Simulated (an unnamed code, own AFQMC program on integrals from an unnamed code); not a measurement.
# Co+ (quintet): AFQMC on the coupled-cluster ladder, def2-SVP

Aim: compute Co+ (quintet) with auxiliary-field quantum Monte Carlo on the same integrals as coupled cluster, and set the energies side by side.

Method: def2-SVP, frozen cores; program: unnamed code, Gaussian basis, and an in-house AFQMC program on its integrals; all values are calculated.

The runs, in order: Full CI; PBE (unrestricted); r2SCAN (unrestricted); PBE0 (unrestricted); B3LYP (unrestricted); wB97M-V (unrestricted); CCSD(T) on UHF; B2PLYP (unrestricted); Full CI; Full CI (septet); CCSDT(Q) on UHF; CCSDTQ on UHF; CCSD(T) on UHF; CCSD(T) on UHF; PBE (unrestricted); r2SCAN (unrestricted); PBE0 (unrestricted); B3LYP (unrestricted); wB97M-V (unrestricted); B2PLYP (unrestricted); Phaseless AFQMC, CISD trial on UHF; Phaseless AFQMC, single-determinant trial on UHF; Free-projection AFQMC, CISD trial on UHF; Free-projection AFQMC, CID trial on UHF.

4 further runs of the same task are left out: 4 that didn't finish. Runs told in other sessions of the task aren't counted.

### Step 1. The atom

A free atom, in its lowest state of this spin that the program finds.

1 atom, charge 1, spin multiplicity 5.

### Step 2. Full CI

in.yaml reads:

```yaml
crystal:
  periodic: [false, false, false]
  atoms:
    - {symbol: Co, position_ang: [0.000000, 0.000000, 0.000000]}
basis:
  gaussian: {orbitals: def2-SVP}
total_charge: 1
magnetization: {spin_polarized: false, initial_magnetization: 4}
correlation: {method: fci, electrons: outside_noble_gas}
```

Launch:

```
$ dft run in.yaml --threads 1 --pin off --events-out ev --progress --plain --max-ram 24576MiB --backend cuda --devices 0, --max-vram 18GiB
```

The log of the run, cut to the lines that bear on the results:

```text
Functional definition: HF
  name "HF"
  cite "Fock, Z. Phys. 61, 126 (1930) doi:10.1007/BF01340294"
  parent pbe
[...]
327 factors; integrals over basis functions are off by at most 3.3e-8 eV
[...]
mean field -37577.91194628 eV, -1380.9627928021 hartree, gradient 1.4e-6 eV, S^2 6.000000; 8 other end points of the search recorded, 0 dependent functions left out
[...]
determinant -37577.91194628 eV, -1380.9627928021 hartree, with singles and doubles -37581.14081334 eV, -1381.0814514781 hartree
determinant -37577.46927970 eV, -1380.9465251054 hartree, with singles and doubles -37580.92474989 eV, -1381.0735112929 hartree
determinant -37577.91194628 eV, -1380.9627928021 hartree, with singles and doubles -37581.14082958 eV, -1381.0814520748 hartree
determinant -37577.46927970 eV, -1380.9465251054 hartree, with singles and doubles -37580.92853668 eV, -1381.0736504548 hartree
9 core orbitals not correlated: weight in the atoms' cores, before any rotation towards them, 1.000 or more for the frozen orbitals, at most 0.000 for the correlated occupied ones
reference -37577.91194628 eV, -1380.9627928021 hartree; 6, 2 occupied and 16, 20 virtual orbitals, 327 factors
state -37581.20241730 eV, -1381.0837153818 hartree
Total energy: -37581.20241730 eV, -1381.0837153818 hartree
```

Wall time 18 s (1 × NVIDIA H100 80GB HBM3 with 1 thread of AMD EPYC 7R13 (Zen 3), shared host); peak host memory 1.5 GiB.

From the report: 2,154,236 determinants, symmetry B2g.

### Step 3. PBE (unrestricted)

in.yaml reads:

```yaml
crystal:
  periodic: [false, false, false]
  atoms:
    - {symbol: Co, position_ang: [0.000000, 0.000000, 0.000000]}
basis:
  gaussian: {orbitals: def2-SVP}
total_charge: 1
magnetization: {spin_polarized: true, initial_magnetization: 4}
hamiltonian: {xc: {name: PBE}}
output: {orbitals: {seedname: orbitals}}
```

Launch:

```
$ dft run in.yaml --threads 1 --pin off --events-out ev --progress --plain --max-ram 8192MiB --backend cpu
```

The log of the run, cut to the lines that bear on the results:

```text
Functional definition: PBE
  name "PBE"
  cite "Perdew, Burke & Ernzerhof, Phys. Rev. Lett. 77, 3865 (1996) doi:10.1103/PhysRevLett.77.3865"
  parent pbe
[...]
358 factors; their error is unknown
[...]
mean field -37605.16228672 eV, -1381.9642243423 hartree, gradient 1.5e-5 eV, S^2 6.000241; 10 other end points of the search recorded, 0 dependent functions left out
reference -37605.16230478 eV, -1381.9642250062 hartree; 15, 11 occupied and 16, 20 virtual orbitals, 358 factors
Total energy: -37605.16230478 eV, -1381.9642250062 hartree
```

Run time: 2.3 s. Hardware: 1 thread of AMD EPYC 7R13 (Zen 3), shared host; peak memory 1.5 GiB.

From the report: ⟨S²⟩ of the determinant 6.000 (pure quintet: 6.00).

### Step 4. r2SCAN (unrestricted)

Changes to in.yaml since step 3:

```diff
@@ -8,3 +8,2 @@
 magnetization: {spin_polarized: true, initial_magnetization: 4}
-hamiltonian: {xc: {name: PBE}}
-output: {orbitals: {seedname: orbitals}}
+hamiltonian: {xc: {name: r2SCAN}}
```

Same command.

The log of the run, cut to the lines that bear on the results:

```text
Functional definition: r2SCAN
  name "r2SCAN"
  cite "Furness, Kaplan, Ning, Perdew & Sun, J. Phys. Chem. Lett. 11, 8208 (2020) doi:10.1021/acs.jpclett.0c02405"
  cite "Furness, Kaplan, Ning, Perdew & Sun, J. Phys. Chem. Lett. 11, 9248 (2020) doi:10.1021/acs.jpclett.0c03077"
  parent r2scan
[...]
358 factors; their error is unknown
[...]
mean field -37611.75611797 eV, -1382.2065431714 hartree, gradient 2.0e-5 eV, S^2 6.000466; 3 other end points of the search recorded, 0 dependent functions left out
reference -37611.75612447 eV, -1382.2065434103 hartree; 15, 11 occupied and 16, 20 virtual orbitals, 358 factors
Total energy: -37611.75612447 eV, -1382.2065434103 hartree
```

Wall time 1.3 s (1 thread of AMD EPYC 7R13 (Zen 3), shared host); peak memory 1.5 GiB.

From the report: ⟨S²⟩ of the determinant 6.000 (pure quintet: 6.00).

### Step 5. PBE0 (unrestricted)

Changes to in.yaml since step 4:

```diff
@@ -8,2 +8,3 @@
 magnetization: {spin_polarized: true, initial_magnetization: 4}
-hamiltonian: {xc: {name: r2SCAN}}
+hamiltonian: {xc: {name: PBE0}}
+output: {orbitals: {seedname: orbitals}}
```

Same command.

The log of the run, cut to the lines that bear on the results:

```text
Functional definition: PBE0
  name "PBE0"
  cite "Adamo & Barone, J. Chem. Phys. 110, 6158 (1999) doi:10.1063/1.478522"
  cite "Perdew, Burke & Ernzerhof, Phys. Rev. Lett. 77, 3865 (1996) doi:10.1103/PhysRevLett.77.3865"
  parent pbe
[...]
237 factors; integrals over basis functions are off by at most 1.3e-4 eV
[...]
mean field -37606.23526094 eV, -1382.0036554179 hartree, gradient 8.2e-6 eV, S^2 6.000482; 2 other end points of the search recorded, 0 dependent functions left out
reference -37606.23527816 eV, -1382.0036560504 hartree; 15, 11 occupied and 16, 20 virtual orbitals, 237 factors
Total energy: -37606.23527816 eV, -1382.0036560504 hartree
```

It took 0.72 s on 1 thread of AMD EPYC 7R13 (Zen 3), shared host; peak memory 1.5 GiB.

From the report: ⟨S²⟩ of the determinant 6.000 (pure quintet: 6.00).

### Step 6. B3LYP (unrestricted)

Changes to in.yaml since step 5:

```diff
@@ -8,3 +8,2 @@
 magnetization: {spin_polarized: true, initial_magnetization: 4}
-hamiltonian: {xc: {name: PBE0}}
-output: {orbitals: {seedname: orbitals}}
+hamiltonian: {xc: {name: B3LYP}}
```

Launched as before.

The log of the run, cut to the lines that bear on the results:

```text
Functional definition: B3LYP
  name "B3LYP"
  cite "Stephens, Devlin, Chabalowski & Frisch, J. Phys. Chem. 98, 11623 (1994) doi:10.1021/j100096a001"
  cite "Becke, Phys. Rev. A 38, 3098 (1988) doi:10.1103/PhysRevA.38.3098"
  cite "Lee, Yang & Parr, Phys. Rev. B 37, 785 (1988) doi:10.1103/PhysRevB.37.785"
  cite "Vosko, Wilk & Nusair, Can. J. Phys. 58, 1200 (1980) doi:10.1139/p80-159"
[...]
237 factors; integrals over basis functions are off by at most 1.3e-4 eV
[...]
mean field -37613.29689384 eV, -1382.2631656402 hartree, gradient 8.7e-6 eV, S^2 6.000651; 2 other end points of the search recorded, 0 dependent functions left out
reference -37613.29705812 eV, -1382.2631716774 hartree; 15, 11 occupied and 16, 20 virtual orbitals, 237 factors
Total energy: -37613.29705812 eV, -1382.2631716774 hartree
```

Wall time 0.84 s (1 thread of AMD EPYC 7R13 (Zen 3), shared host); peak memory 1.5 GiB.

From the report: ⟨S²⟩ of the determinant 6.001 (pure quintet: 6.00).

### Step 7. wB97M-V (unrestricted)

Changes to in.yaml since step 6:

```diff
@@ -8,2 +8,3 @@
 magnetization: {spin_polarized: true, initial_magnetization: 4}
-hamiltonian: {xc: {name: B3LYP}}
+hamiltonian: {xc: {name: wB97M-V}}
+output: {orbitals: {seedname: orbitals}}
```

Same command.

The log of the run, cut to the lines that bear on the results:

```text
Functional definition: wB97M-V
  name "wB97M-V"
  cite "Mardirossian & Head-Gordon, J. Chem. Phys. 144, 214110 (2016) doi:10.1063/1.4952647"
  cite "Becke, J. Chem. Phys. 107, 8554 (1997) doi:10.1063/1.475007"
  cite "Vydrov & Van Voorhis, J. Chem. Phys. 133, 244103 (2010) doi:10.1063/1.3521275"
  # Of w^i u^j: cxij and so on, Table III.
[...]
  gx(w, u) = 1 - cx + cx01*u + cx10*w
[...]
237 factors; integrals over basis functions are off by at most 1.3e-4 eV
45 factors; integrals over basis functions are off by at most 5.5e-4 eV
[...]
mean field -37610.21466072 eV, -1382.1498956624 hartree, gradient 1.7e-5 eV, S^2 6.000879; 3 other end points of the search recorded, 0 dependent functions left out
reference -37610.21468000 eV, -1382.1498963709 hartree; 15, 11 occupied and 16, 20 virtual orbitals, 237 factors
Total energy: -37610.21468000 eV, -1382.1498963709 hartree
```

Run time: 2.7 s. Hardware: 1 thread of AMD EPYC 7R13 (Zen 3), shared host; peak memory 1.5 GiB.

From the report: ⟨S²⟩ of the determinant 6.001 (pure quintet: 6.00).

### Step 8. CCSD(T) on UHF

Changes to in.yaml since step 7:

```diff
@@ -8,3 +8,2 @@
 magnetization: {spin_polarized: true, initial_magnetization: 4}
-hamiltonian: {xc: {name: wB97M-V}}
-output: {orbitals: {seedname: orbitals}}
+correlation: {method: ccsd_t, electrons: outside_noble_gas, hamiltonian_folder: ham}
```

Launch:

```
$ dft run in.yaml --threads 1 --pin off --events-out ev --progress --plain --max-ram 24576MiB --backend cuda --devices 0, --max-vram 18GiB
```

The log of the run, cut to the lines that bear on the results:

```text
Functional definition: HF
  name "HF"
  cite "Fock, Z. Phys. 61, 126 (1930) doi:10.1007/BF01340294"
  parent pbe
[...]
237 factors; integrals over basis functions are off by at most 1.3e-4 eV
[...]
mean field -37578.03656341 eV, -1380.9673723972 hartree, gradient 9.1e-6 eV, S^2 6.001734; 10 other end points of the search recorded, 0 dependent functions left out
[...]
9 core orbitals not correlated: weight in the atoms' cores, before any rotation towards them, 1.000 or more for the frozen orbitals, at most 0.000 for the correlated occupied ones
reference -37578.03656341 eV, -1380.9673723972 hartree; 6, 2 occupied and 16, 20 virtual orbitals, 237 factors
second order -3.13973570 eV of doubles, -0.00000000 eV of singles
cycle   1  -3.20599558 eV  change    7.0e-7 eV  update   7.5e-7
perturbative correction -0.06507268 eV, -0.0023913769 hartree
Total energy: -37581.30763167 eV, -1381.0875819385 hartree
```

Run time: 8.5 s. Hardware: 1 × NVIDIA H100 80GB HBM3 with 1 thread of AMD EPYC 7R13 (Zen 3), shared host; peak host memory 1.5 GiB.

From the report: ⟨S²⟩ of the determinant 6.002 (pure quintet: 6.00); correlation -3.2711 eV; T1 0.006; largest double amplitude 0.04.

This run also writes the integrals to the folder ham.

### Step 9. B2PLYP (unrestricted)

Changes to in.yaml since step 8:

```diff
@@ -8,2 +8,3 @@
 magnetization: {spin_polarized: true, initial_magnetization: 4}
-correlation: {method: ccsd_t, electrons: outside_noble_gas, hamiltonian_folder: ham}
+hamiltonian: {xc: {name: B2PLYP}}
+correlation: {electrons: outside_noble_gas}
```

Launch:

```
$ dft run in.yaml --threads 1 --pin off --events-out ev --progress --plain --max-ram 8192MiB --backend cpu
```

The log of the run, cut to the lines that bear on the results:

```text
Functional definition: B2PLYP
  name "B2PLYP"
  cite "Grimme, J. Chem. Phys. 124, 034108 (2006) doi:10.1063/1.2148954"
  cite "Becke, Phys. Rev. A 38, 3098 (1988) doi:10.1103/PhysRevA.38.3098"
  cite "Lee, Yang & Parr, Phys. Rev. B 37, 785 (1988) doi:10.1103/PhysRevB.37.785"
[...]
237 factors; integrals over basis functions are off by at most 1.3e-4 eV
[...]
mean field -37603.22573263 eV, -1381.8930572924 hartree, gradient 8.7e-7 eV, S^2 6.001129; 2 other end points of the search recorded, 0 dependent functions left out
9 core orbitals not correlated: weight in the atoms' cores, before any rotation towards them, 1.000 or more for the frozen orbitals, at most 0.000 for the correlated occupied ones
reference -37603.22582255 eV, -1381.8930605968 hartree; 6, 2 occupied and 16, 20 virtual orbitals, 237 factors
second order -3.65985070 eV of doubles, -0.00000000 eV of singles
Total energy: -37604.21398224 eV, -1381.9293747955 hartree
```

It took 0.97 s on 1 thread of AMD EPYC 7R13 (Zen 3), shared host; peak memory 1.5 GiB.

From the report: ⟨S²⟩ of the determinant 6.001 (pure quintet: 6.00).

### Step 10. Full CI

in.yaml reads:

```yaml
hamiltonian:
  integrals:
    folder: ../ham
correlation: {method: fci}
```

Launch:

```
$ dft run in.yaml --threads 1 --pin off --events-out ev --progress --plain --max-ram 24576MiB --backend cuda --devices 0, --max-vram 18GiB
```

The log of the run:

```text
Functional definition: HF
  name "HF"
  cite "Fock, Z. Phys. 61, 126 (1930) doi:10.1007/BF01340294"
  parent pbe
  exchange = exact_x
  correlation = 0
reference -37578.03656341 eV, -1380.9673723972 hartree; 6, 2 occupied and 16, 20 virtual orbitals, 237 factors
state -37581.30370516 eV, -1381.0874376421 hartree
Total energy: -37581.30370516 eV, -1381.0874376421 hartree
```

Run time: 11 s. Hardware: 1 × NVIDIA H100 80GB HBM3 with 1 thread of AMD EPYC 7R13 (Zen 3), shared host; peak host memory 1.5 GiB.

From the report: 2,154,236 determinants.

### Step 11. Full CI (septet)

in.yaml reads:

```yaml
crystal:
  periodic: [false, false, false]
  atoms:
    - {symbol: Co, position_ang: [0.000000, 0.000000, 0.000000]}
basis:
  gaussian: {orbitals: def2-SVP}
total_charge: 1
magnetization: {spin_polarized: false, initial_magnetization: 6}
correlation: {method: fci, electrons: outside_noble_gas}
```

Same command.

The log of the run, cut to the lines that bear on the results:

```text
Functional definition: HF
  name "HF"
  cite "Fock, Z. Phys. 61, 126 (1930) doi:10.1007/BF01340294"
  parent pbe
[...]
327 factors; integrals over basis functions are off by at most 3.3e-8 eV
[...]
mean field -37570.40443038 eV, -1380.6868966817 hartree, gradient 1.0e-5 eV, S^2 12.000000; 12 other end points of the search recorded, 0 dependent functions left out
[...]
9 core orbitals not correlated: weight in the atoms' cores, before any rotation towards them, 1.000 or more for the frozen orbitals, at most 0.000 for the correlated occupied ones
reference -37570.40443038 eV, -1380.6868966817 hartree; 7, 1 occupied and 15, 21 virtual orbitals, 327 factors
state -37572.61813864 eV, -1380.7682489596 hartree
Total energy: -37572.61813864 eV, -1380.7682489596 hartree
```

Run time: 14 s. Hardware: 1 × NVIDIA H100 80GB HBM3 with 1 thread of AMD EPYC 7R13 (Zen 3), shared host; peak host memory 1.5 GiB.

From the report: 469,248 determinants, symmetry B2u.

### Step 12. CCSDT(Q) on UHF

in.yaml reads:

```yaml
crystal:
  periodic: [false, false, false]
  atoms:
    - {symbol: Co, position_ang: [0.000000, 0.000000, 0.000000]}
basis:
  gaussian: {orbitals: def2-SVP}
total_charge: 1
magnetization: {spin_polarized: true, initial_magnetization: 4}
correlation: {method: ccsdt_q, electrons: outside_noble_gas}
```

Same command.

The log of the run, cut to the lines that bear on the results:

```text
Functional definition: HF
  name "HF"
  cite "Fock, Z. Phys. 61, 126 (1930) doi:10.1007/BF01340294"
  parent pbe
[...]
327 factors; integrals over basis functions are off by at most 3.3e-8 eV
[...]
mean field -37578.03656600 eV, -1380.9673724925 hartree, gradient 9.2e-6 eV, S^2 6.001734; 10 other end points of the search recorded, 0 dependent functions left out
[...]
reference -37578.03656600 eV, -1380.9673724925 hartree; 6, 2 occupied and 16, 20 virtual orbitals, 327 factors
second order -3.13974703 eV of doubles, -0.00000000 eV of singles
cycle   1  -3.15560540 eV  change   -1.6e-2 eV  update   3.6e-2
[...]
cycle  12  -3.27255316 eV  change    5.9e-7 eV  update   9.7e-7
perturbative correction 0.00573889 eV, 0.0002109002 hartree
Total energy: -37581.30338028 eV, -1381.0874257029 hartree
```

Wall time 5.5 s (1 × NVIDIA H100 80GB HBM3 with 1 thread of AMD EPYC 7R13 (Zen 3), shared host); peak host memory 1.5 GiB.

From the report: ⟨S²⟩ of the determinant 6.002 (pure quintet: 6.00); correlation -3.2668 eV; T1 0.005; largest double amplitude 0.04.

### Step 13. CCSDTQ on UHF

Changes to in.yaml since step 12:

```diff
@@ -8,2 +8,2 @@
 magnetization: {spin_polarized: true, initial_magnetization: 4}
-correlation: {method: ccsdt_q, electrons: outside_noble_gas}
+correlation: {method: ccsdtq, electrons: outside_noble_gas}
```

Launched as before.

The log of the run, cut to the lines that bear on the results:

```text
Functional definition: HF
  name "HF"
  cite "Fock, Z. Phys. 61, 126 (1930) doi:10.1007/BF01340294"
  parent pbe
[...]
327 factors; integrals over basis functions are off by at most 3.3e-8 eV
[...]
mean field -37578.03656600 eV, -1380.9673724925 hartree, gradient 9.2e-6 eV, S^2 6.001734; 10 other end points of the search recorded, 0 dependent functions left out
[...]
9 core orbitals not correlated: weight in the atoms' cores, before any rotation towards them, 1.000 or more for the frozen orbitals, at most 0.000 for the correlated occupied ones
reference -37578.03656600 eV, -1380.9673724925 hartree; 6, 2 occupied and 16, 20 virtual orbitals, 327 factors
second order -3.13974703 eV of doubles, -0.00000000 eV of singles
cycle   1  -3.15560540 eV  change   -1.6e-2 eV  update   3.6e-2
[...]
cycle  16  -3.26758834 eV  change   -4.6e-8 eV  update   5.1e-7
Total energy: -37581.30415434 eV, -1381.0874541493 hartree
```

It took 9.5 s on 1 × NVIDIA H100 80GB HBM3 with 1 thread of AMD EPYC 7R13 (Zen 3), shared host; peak host memory 1.5 GiB.

From the report: ⟨S²⟩ of the determinant 6.002 (pure quintet: 6.00); correlation -3.2676 eV; T1 0.005; largest double amplitude 0.04.

### Step 14. CCSD(T) on UHF

in.yaml reads:

```yaml
crystal:
  periodic: [false, false, false]
  atoms:
    - {symbol: Co, position_ang: [0.000000, 0.000000, 0.000000]}
basis:
  gaussian: {orbitals: def2-TZVPP}
total_charge: 1
magnetization: {spin_polarized: true, initial_magnetization: 4}
correlation: {method: ccsd_t, electrons: outside_noble_gas}
```

The command is unchanged.

The log of the run, cut to the lines that bear on the results:

```text
Functional definition: HF
  name "HF"
  cite "Fock, Z. Phys. 61, 126 (1930) doi:10.1007/BF01340294"
  parent pbe
[...]
451 factors; integrals over basis functions are off by at most 1.9e-4 eV
[...]
mean field -37583.03830413 eV, -1381.1511829786 hartree, gradient 7.0e-7 eV, S^2 6.002576; 13 other end points of the search recorded, 0 dependent functions left out
[...]
9 core orbitals not correlated: weight in the atoms' cores, before any rotation towards them, 1.000 or more for the frozen orbitals, at most 0.000 for the correlated occupied ones
reference -37583.03830413 eV, -1381.1511829786 hartree; 6, 2 occupied and 49, 53 virtual orbitals, 451 factors
second order -5.48539025 eV of doubles, -0.00000000 eV of singles
cycle   1  -5.43891200 eV  change    2.4e-6 eV  update   2.3e-6
perturbative correction -0.12065134 eV, -0.0044338550 hartree
Total energy: -37588.59786748 eV, -1381.3554931630 hartree
```

Wall time 8 s (1 × NVIDIA H100 80GB HBM3 with 1 thread of AMD EPYC 7R13 (Zen 3), shared host); peak host memory 1.5 GiB.

From the report: ⟨S²⟩ of the determinant 6.003 (pure quintet: 6.00); correlation -5.5596 eV; T1 0.010; largest double amplitude 0.02.

### Step 15. CCSD(T) on UHF

Changes to in.yaml since step 14:

```diff
@@ -5,3 +5,3 @@
 basis:
-  gaussian: {orbitals: def2-TZVPP}
+  gaussian: {orbitals: "def2-QZVPP.json"}
 total_charge: 1
```

Launched as before.

The log of the run, cut to the lines that bear on the results:

```text
Functional definition: HF
  name "HF"
  cite "Fock, Z. Phys. 61, 126 (1930) doi:10.1007/BF01340294"
  parent pbe
[...]
705 factors; integrals over basis functions are off by at most 1.7e-4 eV
[...]
mean field -37583.82929167 eV, -1381.1802512345 hartree, gradient 1.2e-6 eV, S^2 6.002666; 12 other end points of the search recorded, 0 dependent functions left out
[...]
9 core orbitals not correlated: weight in the atoms' cores, before any rotation towards them, 1.000 or more for the frozen orbitals, at most 0.000 for the correlated occupied ones
reference -37583.82929167 eV, -1381.1802512345 hartree; 6, 2 occupied and 85, 89 virtual orbitals, 705 factors
second order -5.85800290 eV of doubles, -0.00000000 eV of singles
cycle   1  -5.79092063 eV  change    6.2e-7 eV  update   3.2e-6
perturbative correction -0.15087806 eV, -0.0055446665 hartree
Total energy: -37589.77109036 eV, -1381.3986083088 hartree
```

Wall time 6 s (1 × NVIDIA H100 80GB HBM3 with 1 thread of AMD EPYC 7R13 (Zen 3), shared host); peak host memory 1.5 GiB.

From the report: ⟨S²⟩ of the determinant 6.003 (pure quintet: 6.00); correlation -5.9418 eV; T1 0.012; largest double amplitude 0.02.

### Step 16. PBE (unrestricted)

in.yaml reads:

```yaml
crystal:
  periodic: [false, false, false]
  atoms:
    - {symbol: Co, position_ang: [0.000000, 0.000000, 0.000000]}
basis:
  gaussian: {orbitals: def2-TZVP}
total_charge: 1
magnetization: {spin_polarized: true, initial_magnetization: 4}
hamiltonian: {xc: {name: PBE}}
output: {orbitals: {seedname: orbitals}}
```

Launch:

```
$ dft run in.yaml --threads 1 --pin off --events-out ev --progress --plain --max-ram 8192MiB --backend cpu
```

The log of the run, cut to the lines that bear on the results:

```text
Functional definition: PBE
  name "PBE"
  cite "Perdew, Burke & Ernzerhof, Phys. Rev. Lett. 77, 3865 (1996) doi:10.1103/PhysRevLett.77.3865"
  parent pbe
[...]
439 factors; their error is unknown
[...]
mean field -37610.49751979 eV, -1382.1602905414 hartree, gradient 3.3e-6 eV, S^2 6.000369; 9 other end points of the search recorded, 0 dependent functions left out
reference -37610.49756298 eV, -1382.1602921285 hartree; 15, 11 occupied and 30, 34 virtual orbitals, 439 factors
Total energy: -37610.49756298 eV, -1382.1602921285 hartree
```

Wall time 3.2 s (1 thread of AMD EPYC 7R13 (Zen 3), shared host); peak memory 1.5 GiB.

From the report: ⟨S²⟩ of the determinant 6.000 (pure quintet: 6.00).

[end of part 1 of 2]
